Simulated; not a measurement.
**ZrHCl (triplet): wave-function methods side by side at a displaced geometry (v2), def2-SVP**

How much of the correlation energy of ZrHCl (triplet) does each wave-function method recover here?

Program: an electronic-structure code, Gaussian basis. Level of theory: def2-SVP, core rule «outside noble gas», up to 9 orbitals frozen. These are calculated values, not measurements.

To be run: UHF; CCSD(T) on ROHF; CCSD(T) on UHF; CISD; CCSDT(Q) on ROHF; CCSDT(Q) on UHF.

27 further runs of the same task are left out: 9 for a known fault of the program, 6 that didn't finish, 12 set aside as unsound or not needed.

## 1. The system

The geometry is a PBE0/def2-TZVP stationary point (not a proven minimum) with its atoms shifted at random (size 0.100 Å). No spin-orbit coupling is included. Elements past krypton take def2 core potentials.

3 atoms, charge 0, spin multiplicity 3.

Atoms are counted from 1 here; the program's logs count them from 0.

Bond lengths: Zr1–Cl2 2.373 Å, Zr1–H3 1.938 Å. Angles: Cl2–Zr1–H3 173.4°.

In the tables R marks a restricted open-shell determinant and U an unrestricted one; energies count from the table's Hartree-Fock row.

## 2. UHF

in.yaml reads:

```yaml
crystal:
  periodic: [false, false, false]
  atoms:
    - {symbol: Zr, position_ang: [0.084376, 0.005225, 0.143731]}
    - {symbol: Cl, position_ang: [-0.080498, 0.013599, -2.223775]}
    - {symbol: H, position_ang: [-0.003878, -0.018825, 2.080044]}
basis:
  gaussian: {orbitals: def2-SVP}
magnetization: {spin_polarized: true, initial_magnetization: 2}
hamiltonian: {xc: hf}
output: {orbitals: {seedname: orbitals}}
```

On the command line:

```sh
> dft run in.yaml --threads 1 --pin off --events-out ev --progress --plain --max-ram 2393MiB
```

The log of the run:

```text
Functional definition: HF
  name "HF"
  cite "Fock, Z. Phys. 61, 126 (1930) doi:10.1007/BF01340294"
  parent pbe
  exchange = exact_x
  correlation = 0
541 factors; integrals over basis functions are off by at most 1.3e-3 eV
mean field evaluation 1: about -13778.6161 eV, gradient 1.4e1 eV
mean field evaluation 2: about -13778.7087 eV, gradient 1.4e1 eV
mean field evaluation 4: about -13780.7127 eV, gradient 2.2e0 eV
mean field evaluation 8: about -13780.9992 eV, gradient 1.1e0 eV
mean field evaluation 16: about -13782.0362 eV, gradient 7.2e-3 eV
mean field evaluation 32: about -13779.2943 eV, gradient 2.8e0 eV
mean field evaluation 64: about -13782.0362 eV, gradient 2.5e-6 eV
mean field evaluation 96: about -13781.5482 eV, gradient 3.6e0 eV
mean field evaluation 128: about -13781.4504 eV, gradient 3.8e0 eV
mean field evaluation 160: about -13780.8107 eV, gradient 1.3e0 eV
mean field evaluation 192: about -13782.0362 eV, gradient 9.7e-6 eV
mean field evaluation 224: about -13780.9290 eV, gradient 7.1e-1 eV
mean field evaluation 256: about -13780.3681 eV, gradient 7.1e0 eV
mean field evaluation 288: about -13780.7173 eV, gradient 9.9e-1 eV
mean field -13782.03619380 eV, -506.4804883226 hartree, gradient 4.0e-6 eV, S^2 2.009642; 4 other end points of the search recorded, 0 dependent functions left out
reference -13782.03619380 eV, -506.4804883226 hartree; 16, 14 occupied and 38, 40 virtual orbitals, 541 factors
Total energy: -13782.03619380 eV, -506.4804883226 hartree
```

Run time: 4 s. Hardware: 1 thread of Arm Neoverse V2, shared host.

From the report: ⟨S²⟩ of the determinant 2.010 (pure triplet: 2.00).

## 3. CCSD(T) on ROHF

in.yaml, as its differences from that of step 2:

```diff
@@ -8,4 +8,3 @@
   gaussian: {orbitals: def2-SVP}
-magnetization: {spin_polarized: true, initial_magnetization: 2}
-hamiltonian: {xc: hf}
-output: {orbitals: {seedname: orbitals}}
+magnetization: {spin_polarized: false, initial_magnetization: 2}
+correlation: {method: ccsd_t, electrons: outside_noble_gas}
```

Same command.

The log of the run (excerpt; [...] marks lines left out):

```text
Functional definition: HF
  name "HF"
  cite "Fock, Z. Phys. 61, 126 (1930) doi:10.1007/BF01340294"
  parent pbe
[...]
541 factors; integrals over basis functions are off by at most 1.3e-3 eV
[...]
mean field -13781.93399524 eV, -506.4767325947 hartree, gradient 5.5e-6 eV, S^2 2.000000; 23 other end points of the search recorded, 0 dependent functions left out
[...]
determinant -13781.93399524 eV, -506.4767325947 hartree, with singles and doubles -13787.58356212 eV, -506.6843503482 hartree
determinant -13781.93398261 eV, -506.4767321307 hartree, with singles and doubles -13787.58354708 eV, -506.6843497954 hartree
determinant -13781.16459353 eV, -506.4484576034 hartree, with singles and doubles -13786.74356172 eV, -506.6534809028 hartree
determinant -13781.16435691 eV, -506.4484489076 hartree, with singles and doubles -13786.74328001 eV, -506.6534705503 hartree
[...]
determinant -13780.77547560 eV, -506.4341577832 hartree, with singles and doubles -13786.38243304 eV, -506.6402096685 hartree
determinant -13779.79731354 eV, -506.3982109906 hartree, with singles and doubles -13785.49999017 eV, -506.6077804912 hartree
determinant -13781.93399524 eV, -506.4767325947 hartree, with singles and doubles -13787.58430850 eV, -506.6843777769 hartree
determinant -13781.93398261 eV, -506.4767321307 hartree, with singles and doubles -13787.58429302 eV, -506.6843772081 hartree
9 core orbitals not correlated: weight in the atoms' cores, before any rotation towards them, 0.992 or more for the frozen orbitals, at most 0.006 for the correlated occupied ones
reference -13781.93399524 eV, -506.4767325947 hartree; 7, 5 occupied and 38, 40 virtual orbitals, 541 factors
second order -5.01586790 eV of doubles, -0.01221343 eV of singles
cycle   1  -5.65031189 eV  change    1.4e-6 eV  update   2.8e-6
perturbative correction -0.13369720 eV, -0.0049132816 hartree
Total energy: -13787.71800433 eV, -506.6892910082 hartree
```

It took 15 s on 1 thread of Arm Neoverse V2, shared host.

From the report: correlation -5.7840 eV; T1 0.019; largest double amplitude 0.04.

## 4. CCSD(T) on UHF

in.yaml, as its differences from that of step 3:

```diff
@@ -8,3 +8,3 @@
   gaussian: {orbitals: def2-SVP}
-magnetization: {spin_polarized: false, initial_magnetization: 2}
+magnetization: {spin_polarized: true, initial_magnetization: 2}
 correlation: {method: ccsd_t, electrons: outside_noble_gas}
```

Same command.

The log of the run (excerpt; [...] marks lines left out):

```text
Functional definition: HF
  name "HF"
  cite "Fock, Z. Phys. 61, 126 (1930) doi:10.1007/BF01340294"
  parent pbe
[...]
541 factors; integrals over basis functions are off by at most 1.3e-3 eV
[...]
mean field -13782.03619380 eV, -506.4804883226 hartree, gradient 3.0e-6 eV, S^2 2.009642; 22 other end points of the search recorded, 0 dependent functions left out
determinant -13782.03619380 eV, -506.4804883226 hartree, with singles and doubles -13787.65184225 eV, -506.6868595965 hartree
determinant -13782.03618042 eV, -506.4804878308 hartree, with singles and doubles -13787.65182678 eV, -506.6868590281 hartree
determinant -13781.18844245 eV, -506.4493340349 hartree, with singles and doubles -13786.82258768 eV, -506.6563850531 hartree
determinant -13781.07439478 eV, -506.4451428606 hartree, with singles and doubles -13786.64289687 eV, -506.6497815377 hartree
[...]
determinant -13778.56125675 eV, -506.3527867412 hartree, with singles and doubles -13783.83597626 eV, -506.5466291081 hartree
determinant -13778.55167278 eV, -506.3524345369 hartree, with singles and doubles -13783.82795755 eV, -506.5463344258 hartree
determinant -13782.03619380 eV, -506.4804883226 hartree, with singles and doubles -13787.65256669 eV, -506.6868862193 hartree
determinant -13782.03618042 eV, -506.4804878308 hartree, with singles and doubles -13787.65255114 eV, -506.6868856480 hartree
9 core orbitals not correlated: weight in the atoms' cores, before any rotation towards them, 0.992 or more for the frozen orbitals, at most 0.006 for the correlated occupied ones
reference -13782.03619380 eV, -506.4804883226 hartree; 7, 5 occupied and 38, 40 virtual orbitals, 541 factors
second order -4.99985644 eV of doubles, -0.00000000 eV of singles
cycle   1  -5.61637174 eV  change    1.2e-6 eV  update   2.1e-6
perturbative correction -0.13285781 eV, -0.0048824345 hartree
Total energy: -13787.78542335 eV, -506.6917686115 hartree
```

Run time: 25 s. Hardware: 1 thread of Arm Neoverse V2, shared host.

From the report: ⟨S²⟩ of the determinant 2.010 (pure triplet: 2.00); correlation -5.7492 eV; T1 0.017; largest double amplitude 0.04.

## 5. CISD

in.yaml, as its differences from that of step 4:

```diff
@@ -8,3 +8,3 @@
   gaussian: {orbitals: def2-SVP}
-magnetization: {spin_polarized: true, initial_magnetization: 2}
-correlation: {method: ccsd_t, electrons: outside_noble_gas}
+magnetization: {spin_polarized: false, initial_magnetization: 2}
+correlation: {active_space: {ras: {orbitals: [5, 2, 38], electrons: 12, max_holes: 2, max_particles: 2}, fixed_orbitals: true}}
```

Launched as before.

The log of the run (excerpt; [...] marks lines left out):

```text
Functional definition: HF
  name "HF"
  cite "Fock, Z. Phys. 61, 126 (1930) doi:10.1007/BF01340294"
  parent pbe
[...]
541 factors; integrals over basis functions are off by at most 1.3e-3 eV
[...]
mean field -13781.93399524 eV, -506.4767325947 hartree, gradient 5.5e-6 eV, S^2 2.000000; 14 other end points of the search recorded, 0 dependent functions left out
reference -13781.93399524 eV, -506.4767325947 hartree; 16, 14 occupied and 38, 40 virtual orbitals, 541 factors
state -13787.20748164 eV, -506.6705296454 hartree
Total energy: -13787.20748164 eV, -506.6705296454 hartree
```

Run time: 6.5 s. Hardware: 1 thread of Arm Neoverse V2, shared host.

From the report: 159,280 determinants.

## 6. CCSDT(Q) on ROHF

in.yaml, as its differences from that of step 5:

```diff
@@ -9,2 +9,2 @@
 magnetization: {spin_polarized: false, initial_magnetization: 2}
-correlation: {active_space: {ras: {orbitals: [5, 2, 38], electrons: 12, max_holes: 2, max_particles: 2}, fixed_orbitals: true}}
+correlation: {method: ccsdt_q, electrons: outside_noble_gas}
```

Launched as before.

The log of the run (excerpt; [...] marks lines left out):

```text
Functional definition: HF
  name "HF"
  cite "Fock, Z. Phys. 61, 126 (1930) doi:10.1007/BF01340294"
  parent pbe
[...]
930 factors; integrals over basis functions are off by at most 1.8e-7 eV
[...]
mean field -13781.93404730 eV, -506.4767345079 hartree, gradient 6.1e-6 eV, S^2 2.000000; 23 other end points of the search recorded, 0 dependent functions left out
[...]
determinant -13781.93404730 eV, -506.4767345079 hartree, with singles and doubles -13787.58361823 eV, -506.6843524103 hartree
determinant -13781.93403466 eV, -506.4767340435 hartree, with singles and doubles -13787.58360311 eV, -506.6843518543 hartree
determinant -13781.16466990 eV, -506.4484604100 hartree, with singles and doubles -13786.74364288 eV, -506.6534838853 hartree
determinant -13781.16443329 eV, -506.4484517148 hartree, with singles and doubles -13786.74336051 eV, -506.6534735086 hartree
[...]
determinant -13779.79737140 eV, -506.3982131168 hartree, with singles and doubles -13785.50004462 eV, -506.6077824924 hartree
determinant -13781.93404730 eV, -506.4767345079 hartree, with singles and doubles -13787.58436455 eV, -506.6843798369 hartree
determinant -13781.93403466 eV, -506.4767340435 hartree, with singles and doubles -13787.58434909 eV, -506.6843792686 hartree
[...]
9 core orbitals not correlated: weight in the atoms' cores, before any rotation towards them, 0.992 or more for the frozen orbitals, at most 0.006 for the correlated occupied ones
reference -13781.93404730 eV, -506.4767345079 hartree; 7, 5 occupied and 38, 40 virtual orbitals, 930 factors
second order -5.01587772 eV of doubles, -0.01221328 eV of singles
cycle   1  -5.44941104 eV  change   -4.2e-1 eV  update   7.4e-2
[...]
cycle  25  -5.80333869 eV  change    2.2e-7 eV  update   1.4e-6
perturbative correction -0.00817273 eV, -0.0003003421 hartree
Total energy: -13787.74555872 eV, -506.6903036134 hartree
```

Run time: 70 s. Hardware: 1 thread of Arm Neoverse V2, shared host; peak memory 0.7 GiB.

From the report: correlation -5.8115 eV; T1 0.021; largest double amplitude 0.05.

## 7. CCSDT(Q) on UHF

in.yaml, as its differences from that of step 6:

```diff
@@ -8,3 +8,3 @@
   gaussian: {orbitals: def2-SVP}
-magnetization: {spin_polarized: false, initial_magnetization: 2}
+magnetization: {spin_polarized: true, initial_magnetization: 2}
 correlation: {method: ccsdt_q, electrons: outside_noble_gas}
```

The command is unchanged.

The log of the run (excerpt; [...] marks lines left out):

```text
Functional definition: HF
  name "HF"
  cite "Fock, Z. Phys. 61, 126 (1930) doi:10.1007/BF01340294"
  parent pbe
[...]
930 factors; integrals over basis functions are off by at most 1.8e-7 eV
[...]
mean field -13782.03624572 eV, -506.4804902306 hartree, gradient 4.6e-6 eV, S^2 2.009642; 21 other end points of the search recorded, 0 dependent functions left out
determinant -13782.03624572 eV, -506.4804902306 hartree, with singles and doubles -13787.65189808 eV, -506.6868616484 hartree
determinant -13782.03623233 eV, -506.4804897384 hartree, with singles and doubles -13787.65188279 eV, -506.6868610866 hartree
determinant -13781.18852580 eV, -506.4493370980 hartree, with singles and doubles -13786.82266916 eV, -506.6563880474 hartree
determinant -13781.07445200 eV, -506.4451449631 hartree, with singles and doubles -13786.64295335 eV, -506.6497836134 hartree
[...]
determinant -13778.55173766 eV, -506.3524369213 hartree, with singles and doubles -13783.82802473 eV, -506.5463368947 hartree
determinant -13782.03624572 eV, -506.4804902306 hartree, with singles and doubles -13787.65262282 eV, -506.6868882819 hartree
determinant -13782.03623233 eV, -506.4804897384 hartree, with singles and doubles -13787.65260713 eV, -506.6868877053 hartree
9 core orbitals not correlated: weight in the atoms' cores, before any rotation towards them, 0.992 or more for the frozen orbitals, at most 0.006 for the correlated occupied ones
reference -13782.03624572 eV, -506.4804902306 hartree; 7, 5 occupied and 38, 40 virtual orbitals, 930 factors
second order -4.99986606 eV of doubles, -0.00000000 eV of singles
cycle   1  -5.41743947 eV  change   -4.2e-1 eV  update   7.3e-2
[...]
cycle  24  -5.76852844 eV  change    6.6e-7 eV  update   1.3e-6
perturbative correction -0.01052190 eV, -0.0003866726 hartree
Total energy: -13787.81529606 eV, -506.6928664135 hartree
```

It took 70 s on 1 thread of Arm Neoverse V2, shared host; peak memory 0.55 GiB.

From the report: ⟨S²⟩ of the determinant 2.010 (pure triplet: 2.00); correlation -5.7791 eV; T1 0.019; largest double amplitude 0.05.

## 8. Misses and costs

No level here is safe as a reference; RCCSDT(Q) serves as a yardstick only. Rows without a time come out of other runs: HF, MP2 and CCSD of CCSD(T), CCSDT of CCSDT(Q).

Differences are taken before rounding.

```csv
method,energy from the lowest RHF (meV),from RCCSDT(Q) (meV),time
RHF,0.0,+5811.6,
UHF,-102.2,+5709.4,
RMP2,-5028.1,+783.5,
UMP2,-5102.1,+709.5,
RCCSD,-5650.3,+161.3,
UCCSD,-5718.6,+93.0,
RCCSD(T),-5784.0,+27.6,15 s
UCCSD(T),-5851.4,-39.9,25 s
RCCSDT,-5803.4,+8.2,
UCCSDT,-5870.8,-59.2,
RCCSDT(Q),-5811.6,0,70 s
UCCSDT(Q),-5881.3,-69.7,70 s
```

Not comparable, so not listed: CISD (they don't share determinant, frozen orbitals or solution with the rows shown, or repeat one).

## 9. Results

| quantity | value |
| --- | --- |
| RCCSDT(Q) below the RHF energy | -5.8116 eV |
| RMP2 from RCCSDT(Q) | +783.5 meV |
| UMP2 from RCCSDT(Q) | +709.5 meV |
| RCCSD from RCCSDT(Q) | +161.3 meV |
| RCCSD(T) from RCCSDT(Q) | +27.6 meV |
| UCCSD(T) from RCCSDT(Q) | -39.9 meV |
| UCCSDT(Q) from RCCSDT(Q) | -69.7 meV |
| T1 diagnostic | 0.019 |

RCCSD(T) misses by +27.6 meV, 0.5 % of the correlation energy. CCSD(T) misses by +27.6 meV on the restricted determinant and by -39.9 meV on the unrestricted one; the two need not hold the same state or core.
